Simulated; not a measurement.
# Ga: guest atoms put in, part 3 of 4

Aim: for Ga, test it as a host for H.

DFT PBE, scalar-relativistic, plane waves, PAW. Earlier steps stand in the parts before.

**8. Quick check of gap, pressure and forces**

Input file input.yaml:

```yaml
crystal:
  lattice:
    - [-3.0519850374, 3.0519850374, 3.0519850374]
    - [3.0519850374, -3.0519850374, 3.0519850374]
    - [3.0519850374, 3.0519850374, -3.0519850374]
  atoms:
    - { symbol: Ga, position: [0.25, 0.625, 0.375] }
    - { symbol: Ga, position: [0.375, 0.25, 0.625] }
    - { symbol: Ga, position: [0.75, 0.875, 0.125] }
    - { symbol: Ga, position: [0.125, 0.75, 0.875] }
    - { symbol: Ga, position: [0.625, 0.375, 0.25] }
    - { symbol: Ga, position: [0.875, 0.125, 0.75] }
    - { symbol: H, position: [0.625, 0.75, 0.375] }
basis:
  ecutwfc: 420
kpoints:
  mp_grid: { grid: [4, 4, 4] }
hamiltonian:
  xc: pbe
scf:
  occupations: { method: gaussian, width: 0.1 }
output:
  forces: true
  stress: true
  eigenvalues: true
```

Run with:

```console
$ dft run input.yaml --threads 2 --pin off --max-ram 5120MiB --backend cpu --events-out ev --progress --plain --runs-dir out
```

What it wrote (excerpt; [...] marks lines left out):

```text
[...]
SCF converged after 8 iterations
Free energy (F): -22713.107226 eV
[...]
E sigma→0 (E₀):  -22713.103239 eV
Entropy (-TS):   -0.007975 eV (-1.139 meV/atom)
Fermi energy:    9.941807 eV
[...]
--- Forces (eV/Å), atoms counted from 1 ---
  atom   1  Ga     0.35961583    -0.40971867    -0.57288104
  atom   2  Ga     0.00000000     0.00000000     0.00000000
  atom   3  Ga    -0.35961583    -0.40971867     0.57288104
  atom   4  Ga     0.00000000     0.00000000    -0.00000000
  atom   5  Ga    -0.57288104     0.40971867    -0.35961583
  atom   6  Ga     0.57288104     0.40971867     0.35961583
  atom   7  H     -0.00000000     0.00000000     0.00000000
[...]
--- Stress (GPa, compression-positive) ---
        3.780981       0.000000      -0.000000
        0.000000       1.356290       0.000000
        0.000000       0.000000       3.780981
  P = ⅓ Tr σ = 2.9728 GPa (29.728 kbar)
--- Band table (eV; the first three rows and the last of 14) ---
[...]
```

Run time: 2.2 s. Hardware: 2 threads of INTEL XEON PLATINUM 8581C at 2.10GHz (Emerald Rapids), shared host; peak memory 0.42 GiB.

Read-out: pressure 3.0 GPa, largest force 0.79 eV/Å, gap on this mesh none (metal). With stress or forces this large, a rough relaxation on a coarse mesh goes ahead of the careful one.

**9. Rough relaxation on the coarse mesh**

Edit input.yaml of step 8 so:

```diff
@@ -25 +25,6 @@
   eigenvalues: true
+relax:
+  adjacent_minimum: "off"
+  f_tol: 0.0325
+  max_steps: 70
+  cell: { stress_tol: 0.24 }
```

Run with:

```console
$ dft run input.yaml --threads 2 --pin off --max-ram 5120MiB --backend cpu --events-out ev --progress --plain --runs-dir out
```

What it wrote (excerpt; [...] marks lines left out):

```text
Warning: RAYON_NUM_THREADS=2 ignored (pool sized by the plan → 2); use --threads N
[...]
[... 4 set-up lines as earlier in the session ...]
[...]
Crystal: 7 atoms, lattice volume = 113.712 Å³
[...]
relax step   4: F+E_penalty+E_count = -22713.31689718 eV  Δ(F+E_penalty+E_count) = -2.741e-3 eV  max|allowed force component| = 1.793e-2 eV/Å  Δτ_max = 0.0201 Å  P = +0.035 GPa  Ω = 117.756 Å³  energy of the carried Pulay correction = -1.772e-3 eV  (6 SCF iters, dr2 threshold 2.57e-7 eV, accepted)
[...]
SCF iter   1: F=—  HF=-22713.316032 eV  |F-HF|=—  |Δ(HF+E_count)|=         —  Δρ=6.16e-4  dr2=1.01e-5  ethr=4.58e-7  ⟨swp⟩=2.2  Hψ=3694  notcnv=0
```

**10. The output, continued: 1 H put on empty site 3 of 1 host cells, relaxed**

Output, continued:

```text
preconditioner: auto → Kerker (q_TF=auto, 2.553 Å⁻¹)  [metal: Δε(μ)=0.090 eV  Ē_g=15.524 eV  σ=0.100 eV  W_gap=0.47  n_scr=42 (ndim 8)  ℏωp=30.4 eV  f_vac=0.000  D(μ)=1.57/eV (n_scr^D=12)]
SCF iter   2: F=—  HF=-22713.317892 eV  |F-HF|=—  |Δ(HF+E_count)|=   1.86e-3  Δρ=3.15e-4  dr2=3.56e-6  ethr=1.28e-8  ⟨swp⟩=2.7  Hψ=1308  notcnv=0
SCF iter   3: F=—  HF=-22713.318516 eV  |F-HF|=—  |Δ(HF+E_count)|=   6.25e-4  Δρ=4.75e-5  dr2=6.74e-8  ethr=4.50e-9  ⟨swp⟩=2.0  Hψ=1167  notcnv=0
SCF iter   4: F=—  HF=-22713.318530 eV  |F-HF|=—  |Δ(HF+E_count)|=   1.38e-5  Δρ=8.46e-6  dr2=1.21e-8  ethr=8.54e-11  ⟨swp⟩=2.0  Hψ=1229  notcnv=0
SCF iter   5: F=-22713.318531 eV  HF=-22713.318531 eV  |F-HF|=1.25e-9  |Δ(HF+E_count)|=   3.95e-7  Δρ=1.01e-6  dr2=8.12e-10  ethr=2.04e-12  ⟨swp⟩=3.1  Hψ=2634  notcnv=0
SCF 5 converged in 5 iterations: F = -22713.318531 eV  dr2 = 8.12e-10
relax step   5: F+E_penalty+E_count = -22713.31853069 eV  Δ(F+E_penalty+E_count) = -1.634e-3 eV  max|allowed force component| = 1.815e-2 eV/Å  Δτ_max = 0.0000 Å  P = +0.026 GPa  Ω = 117.756 Å³  stress off target by 6.12e-2 GPa  SCF on the basis re-selected at this cell (its energy is not comparable with the rows above)  (5 SCF iters)
basis re-selected at this cell: Δ(F+E_penalty+E_count) = -1.634e-3 eV, ΔP = -0.009 GPa vs the last step (what re-selecting the basis moved, of the pressure what is left beyond the Pulay correction that the steps carried, after the strain that the cell walked since its last selection, with what the two solves' SCF thresholds leave and, on support functions, any second-order correction that the steps lacked; it is no measure of the basis error at this ecutwfc). This SCF's stress stands 6.12e-2 GPa from its target on what of the cell is left free (relax.cell.stress_tol is 2.40e-1 GPa) and its largest allowed force component is 1.81e-2 eV/Å (relax.f_tol is 3.25e-2 eV/Å): within both
SCF converged after 5 iterations
Free energy (F): -22713.318531 eV
Harris-Foulkes:  -22713.318531 eV  (|F-HF|=1.25e-9)
Internal energy: -22713.310664 eV  (E = F + TS)
E sigma→0 (E₀):  -22713.314597 eV
Entropy (-TS):   -0.007867 eV (-1.124 meV/atom)
Fermi energy:    9.344231 eV
--- Per-component energies (eV) ---
  E_band       = -239.269681
  E_kinetic    = 700.814326
  E_local      = -10888.958769  (includes V_loc(G=0)·N_el)
  E_nonlocal   = 2535.248095
  E_hartree    = 5105.049872
  E_xc         = -424.835183
  E_vxc        = -360.001479  (∫ρ·V_xc dr)
  E_paw        = -11914.813141  (= ΣΔE_a)
  E_vpaw       = -2436.467971  (= ΣTr[D̂ρ^β])
  E_aug_tail   = -0.001671  (compensation charges beyond the density's cutoff)
  E_ewald      = -7825.814191
  E_smearing   = -0.007867  (= −TS)
  E_closure    = -0.000000  (closes the sum)
  Σ components = -22713.318531   (vs F -22713.318531, Δ=0.00e0)
--- Forces (eV/Å), atoms counted from 1 ---
  atom   1  Ga    -0.00409479    -0.01269444     0.01814516
  atom   2  Ga     0.00000000     0.00000000     0.00000000
  atom   3  Ga     0.00409479    -0.01269444    -0.01814516
  atom   4  Ga     0.00000000     0.00000000     0.00000000
  atom   5  Ga     0.01814516     0.01269444     0.00409479
  atom   6  Ga    -0.01814516     0.01269444    -0.00409479
  atom   7  H     -0.00000000     0.00000000     0.00000000
  max |Σ_I F_I| component: 1.13e-16 eV/Å
--- Stress (GPa, compression-positive) ---
        0.061162       0.000000      -0.000000
        0.000000      -0.044274       0.000000
        0.000000       0.000000       0.061162
  P = ⅓ Tr σ = 0.0260 GPa (0.260 kbar)
--- Band table (eV; the first three rows and the last of 14) ---
  k-point 0: bands = ["-5.6758", "-5.6488", "-5.6334", "-5.6203", "-5.6203", "-5.6130", "-5.6015", "-5.5800", "-5.5800", "-5.5594", "-5.5382", "-5.5382", "-5.5381", "-5.5321", "-5.5055", "-5.5055", "-5.5023", "-5.4680", "-5.4473", "-5.4473", "-5.4466", "-5.4286", "-5.4140", "-5.3820", "-5.3820", "-5.3797", "-5.3578", "-5.3565", "-5.3565", "-5.2998", "-1.8454", "4.1683", "5.2654", "5.2654", "5.4365", "5.9693", "6.6084", "6.9690", "6.9690", "7.1911", "7.3558", "7.3558", "7.7275", "13.6544", "13.8954", "13.8954", "14.5023", "15.0477"]
  k-point 1: bands = ["-5.7011", "-5.6710", "-5.6545", "-5.6396", "-5.6215", "-5.6120", "-5.6049", "-5.5871", "-5.5777", "-5.5646", "-5.5509", "-5.5328", "-5.5309", "-5.5189", "-5.5031", "-5.4893", "-5.4760", "-5.4712", "-5.4678", "-5.4585", "-5.4434", "-5.4219", "-5.4115", "-5.3811", "-5.3725", "-5.3644", "-5.3545", "-5.3379", "-5.3273", "-5.2924", "-1.3570", "2.5165", "4.0668", "4.5259", "4.6522", "5.1589", "6.6089", "7.2159", "8.3781", "8.7844", "9.0887", "9.3791", "10.7629", "11.2352", "11.9418", "14.1922", "15.0446", "16.2649"]
  k-point 2: bands = ["-5.7170", "-5.6985", "-5.6501", "-5.6422", "-5.6332", "-5.6188", "-5.6151", "-5.5904", "-5.5836", "-5.5695", "-5.5576", "-5.5515", "-5.5212", "-5.5117", "-5.5038", "-5.5007", "-5.4922", "-5.4823", "-5.4545", "-5.4281", "-5.4199", "-5.4154", "-5.3997", "-5.3663", "-5.3624", "-5.3477", "-5.3419", "-5.3279", "-5.3193", "-5.3002", "-0.0943", "0.3785", "3.5970", "4.0933", "4.2363", "4.6814", "7.5393", "8.3343", "8.5771", "8.7832", "11.2201", "11.9684", "12.0904", "12.1919", "12.3736", "12.9000", "13.8500", "14.0159"]
  k-point 13: bands = ["-5.7176", "-5.6999", "-5.6731", "-5.6731", "-5.6589", "-5.6431", "-5.6089", "-5.6089", "-5.5945", "-5.5845", "-5.5728", "-5.5728", "-5.5450", "-5.5393", "-5.4656", "-5.4656", "-5.4386", "-5.4381", "-5.4381", "-5.4196", "-5.4087", "-5.3932", "-5.3902", "-5.3902", "-5.3534", "-5.3488", "-5.3219", "-5.3219", "-5.3113", "-5.2991", "1.1109", "2.3204", "2.3204", "2.3674", "2.3760", "2.5762", "8.9418", "10.3362", "10.4634", "10.4634", "10.5818", "10.7249", "10.7548", "10.7548", "15.8644", "16.3839", "16.3839", "16.5182"]
--- Relaxed structure (4 steps of the walk, 4 accepted, 1 SCFs on fresh bases) ---
  F+E_penalty+E_count = -22713.31853069 eV   max|allowed force component| = 1.815e-2 eV/Å   (the final SCF, on the basis selected at the relaxed cell)
  cell:  # Å, volume = 117.7560 Å³
    - [-3.100066642340737, 3.063240388988384, 3.100066642340737]
    - [3.100066642340737, -3.063240388988384, 3.100066642340737]
    - [3.100066642340737, 3.063240388988384, -3.100066642340737]
  atoms:
    - { symbol: Ga, position: [0.23137664040816527, 0.6365685321649899, 0.3811915916278354] }
    - { symbol: Ga, position: [0.375, 0.24999999999999994, 0.625] }
    - { symbol: Ga, position: [0.7446230594628455, 0.8634314678350101, 0.09480810824317543] }
    - { symbol: Ga, position: [0.125, 0.7500000000000002, 0.875] }
    - { symbol: Ga, position: [0.6188084083721646, 0.35018504878032997, 0.25537694053715443] }
    - { symbol: Ga, position: [0.9051918917568246, 0.1498149512196701, 0.7686233595918348] }
    - { symbol: H, position: [0.6249999999999999, 0.75, 0.375] }
```

Wall time 11 s (2 threads of INTEL XEON PLATINUM 8581C at 2.10GHz (Emerald Rapids), shared host); peak memory 0.45 GiB.

Step by step:

```csv
step,energy from step 1 (eV/cell),largest force component (eV/Å),pressure (GPa),volume (Å³)
1,0.0000,0.5729,2.97,113.71
2,-0.1917,0.0795,0.10,117.61
3,-0.2069,0.0364,-0.13,118.13
4,-0.2097,0.0179,0.03,117.76
5,-0.2113,0.0181,0.03,117.76
```

Step 1 is the start. Step 5 repeats the geometry before on a plane-wave basis chosen anew for that cell, so the energy can jump there without any move; the table keeps such jumps.

| input's cell | before | after | change |
| --- | --- | --- | --- |
| a (Å) | 5.286 | 5.348 | +1.2 % |
| b (Å) | 5.286 | 5.348 | +1.2 % |
| c (Å) | 5.286 | 5.348 | +1.2 % |
| α (°) | 109.47 | 109.15 | -0.32° |
| β (°) | 109.47 | 110.12 | +0.64° |
| γ (°) | 109.47 | 109.15 | -0.32° |
| volume (Å³/atom) | 16.24 | 16.82 | +3.6 % |

The largest move, 0.14 Å, apart from the change of the cell, is shared by several atoms, Ga3 among them.

(Part 3 of 4 ends here.)
